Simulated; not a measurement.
# Ge₂H₄O: reading failed and doubtful runs

3 inputs were typed for Ge₂H₄O. Each is run as it stands; the log then has to tell whether the result can be used.

Computed with an electronic-structure code, Gaussian basis. Level: the settings change from run to run.

**1. The relaxed structure**

An earlier PBE0-D4 in a triple-zeta def2 set relaxation fixed the geometry.

7 atoms, charge 0, spin multiplicity 1.

Atoms are counted from 1 here; the program's logs count them from 0.

Bond lengths: O1–Ge2 1.833 Å, O1–Ge3 1.833 Å, Ge2–Ge3 2.310 Å, Ge2–H4 1.535 Å, Ge2–H5 1.535 Å, Ge3–H6 1.535 Å, Ge3–H7 1.535 Å. Angles: Ge2–O1–Ge3 78.1°, O1–Ge2–Ge3 50.9°, O1–Ge2–H4 112.5°, O1–Ge2–H5 112.5°, Ge3–Ge2–H4 123.4°, Ge3–Ge2–H5 123.4°, H4–Ge2–H5 113.0°, O1–Ge3–Ge2 50.9°, O1–Ge3–H6 112.5°, O1–Ge3–H7 112.5°, Ge2–Ge3–H6 123.4°, Ge2–Ge3–H7 123.4°, H6–Ge3–H7 113.0°.

Coordinates:

```xyz
7
charge 0, multiplicity 1
O    -0.72557   -0.61953    0.81723
Ge   -0.69288   -0.08430   -0.93536
Ge    0.89915    0.22188    0.71050
H    -0.68077   -1.26853   -1.91178
H    -1.78486    0.94549   -1.25636
H     0.97142    1.47558    1.59308
H     2.07481   -0.73859    0.93698
```

**2. Try 1**

in.yaml reads:

```yaml
crystal:
  periodic: [false, false, false]
  atoms:
    - {symbol: O, position_ang: [-0.735313, -0.656160, 0.844190]}
    - {symbol: Ge, position_ang: [-0.610934, -0.173530, -0.979154]}
    - {symbol: Ge, position_ang: [0.972662, 0.190955, 0.774945]}
    - {symbol: H, position_ang: [-0.552226, -1.195047, -1.985895]}
    - {symbol: H, position_ang: [-1.924962, 0.961205, -1.227591]}
    - {symbol: H, position_ang: [1.135533, 1.389953, 1.517809]}
    - {symbol: H, position_ang: [2.116684, -0.869767, 0.996532]}
basis:
  gaussian: {orbitals: def2-SVP}
hamiltonian: {xc: {name: SPW92}, pseudopotentials: {relativity: scalar}}
accuracy: high
relax: {f_tol: 0.001, max_steps: 1}
```

Run with:

```bash
dft run in.yaml --threads 2 --pin off --events-out ev --progress --plain --max-ram 4352MiB
```

Standard output:

```text
Functional definition: SPW92
  name "SPW92"
  cite "Dirac, Proc. Camb. Phil. Soc. 26, 376 (1930) doi:10.1017/S0305004100016108"
  cite "Slater, Phys. Rev. 81, 385 (1951) doi:10.1103/PhysRev.81.385"
  cite "Perdew & Wang, Phys. Rev. B 45, 13244 (1992) doi:10.1103/PhysRevB.45.13244"
  exchange = slater_x
  correlation = pw_c
2148 factors; integrals over basis functions are off by at most 2.9e-9 eV
mean field evaluation 1: about -115869.6834 eV, gradient 6.8e1 eV
mean field evaluation 2: about -115729.0244 eV, gradient 1.9e2 eV
mean field evaluation 4: about -115877.4850 eV, gradient 1.4e1 eV
mean field evaluation 8: about -115877.6672 eV, gradient 2.2e-1 eV
mean field evaluation 16: about -115877.6674 eV, gradient 3.7e-5 eV
mean field -115877.66736886 eV, -4258.4257311015 hartree, gradient 8.8e-8 eV, S^2 0.000000; 0 other end points of the search recorded, 0 dependent functions left out
the calculation of the forces begins
reference -115877.66737204 eV, -4258.4257312184 hartree; 38, 38 occupied and 60, 60 virtual orbitals, 2148 factors
relax step   1: F+E_penalty+E_count = -115877.66736886 eV  Δ(F+E_penalty+E_count) = +0.000e0 eV  max|allowed force component| = 3.260e0 eV/Å  Δτ_max = 0.0000 Å  (30 SCF iters, accepted)
Error: geometry relaxation did not converge after 1 steps: max|allowed force component| = 3.26e0 eV/Å (threshold 1.0e-3). Raise `relax.max_steps` over both its present limit and 1, loosen `relax.f_tol`, or start from a geometry closer to equilibrium. Where this run's directory can be resumed (`checkpoint.write`), a resume goes on for up to `relax.max_steps` more
```

It took 5.5 s on 2 threads of Arm Neoverse V1, shared host.

**Diagnosis.** The run did not converge. The relaxation is allowed too few steps for its threshold. The start was also shaken off the relaxed geometry, so there is far to go. Cure: raise relax.max_steps.

**3. Try 2**

in.yaml reads:

```yaml
crystal:
  periodic: [true, true, true]
  atoms:
    - {symbol: O, position_ang: [-0.681328, -0.665565, 0.690551]}
    - {symbol: Ge, position_ang: [-0.567151, 0.050767, -0.873292]}
    - {symbol: Ge, position_ang: [0.828093, 0.355598, 0.914420]}
    - {symbol: H, position_ang: [-0.610053, -1.426385, -1.847859]}
    - {symbol: H, position_ang: [-1.709798, 0.884784, -1.222436]}
    - {symbol: H, position_ang: [0.967971, 1.428278, 1.598199]}
    - {symbol: H, position_ang: [2.060435, -0.668285, 0.993732]}
basis:
  gaussian: {orbitals: def2-mTZVPP, fitting: {mean_field: cc-pVTZ-jkfit}}
magnetization: {spin_polarized: true, initial_magnetization: 2}
hamiltonian: {xc: {name: SPW92}}
scf: {lower_state_search: off}
output: {forces: true}
```

Same command.

Standard output:

```text
Error: YAML parse error: error: line 2 column 3: crystal: missing field `lattice` (a structure is typed as `lattice` and `atoms`, a molecule's as `atoms` in Å alone, or read from a run's directory, `checkpoint`)
 --> <input>:2:3
  |
1 | crystal:
2 |   periodic: [true, true, true]
  |   ^ crystal: missing field `lattice` (a structure is typed as `lattice` and `atoms`, a molecule's as `atoms` in Å alone, or read from a run's directory, `checkpoint`)
3 |   atoms:
4 |     - {symbol: O, position_ang: [-0.681328, -0.665565, 0.690551]}
  |
```

Run time: 0.05 s. Hardware: 2 threads of Arm Neoverse V1, shared host.

Diagnosis: The program refused the input. The molecule is marked periodic without a cell. It also asks for charge 0 and multiplicity 3, another species or state than the molecule above. Its coordinates are also moved off the relaxed structure. Fix: set periodic to false, or give a lattice, and set charge and spin to those of the species named.

**4. Try 3**

in.yaml reads:

```yaml
crystal:
  periodic: [false, false, false]
  atoms:
    - {symbol: O, position_ang: [-0.725575, -0.619532, 0.817232]}
    - {symbol: Ge, position_ang: [-0.692876, -0.084296, -0.935355]}
    - {symbol: Ge, position_ang: [0.899152, 0.221882, 0.710501]}
    - {symbol: H, position_ang: [-0.680771, -1.268535, -1.911782]}
    - {symbol: H, position_ang: [-1.784858, 0.945492, -1.256365]}
    - {symbol: H, position_ang: [0.971419, 1.475581, 1.593083]}
    - {symbol: H, position_ang: [2.074809, -0.738593, 0.936984]}
basis:
  gaussian: {orbitals: cc-pVDZ, nuclear_model: gaussian}
hamiltonian: {xc: {name: HF}}
correlation: {method: mp2, frozen_orbitals: {O: 0}}
accuracy: high
```

The command is unchanged.

Standard output:

```text
Functional definition: HF
  name "HF"
  cite "Fock, Z. Phys. 61, 126 (1930) doi:10.1007/BF01340294"
  parent pbe
  exchange = exact_x
  correlation = 0
Error: "frozen_orbitals" has no count for Ge
```

Run time: 0.05 s. Hardware: 2 threads of Arm Neoverse V1, shared host.

What is wrong: Refused before any calculation. Frozen orbitals are typed for one element alone, and the program wants a count for each. Fix: leave frozen_orbitals out, or give every element a count that its core really has.

**5. How the tries ended**

```csv
try,level,ended,cause,time
1,SPW92/def2-SVP,not converged,the relaxation is allowed too few steps for its threshold,5.5 s
2,SPW92/def2-mTZVPP,refused,the molecule is marked periodic without a cell,0.05 s
3,MP2/cc-pVDZ,refused,"frozen orbitals are typed for one element alone, and the program wants a count for each",0.05 s
```

1 not converged, 2 refused. A refusal costs next to no computing time.
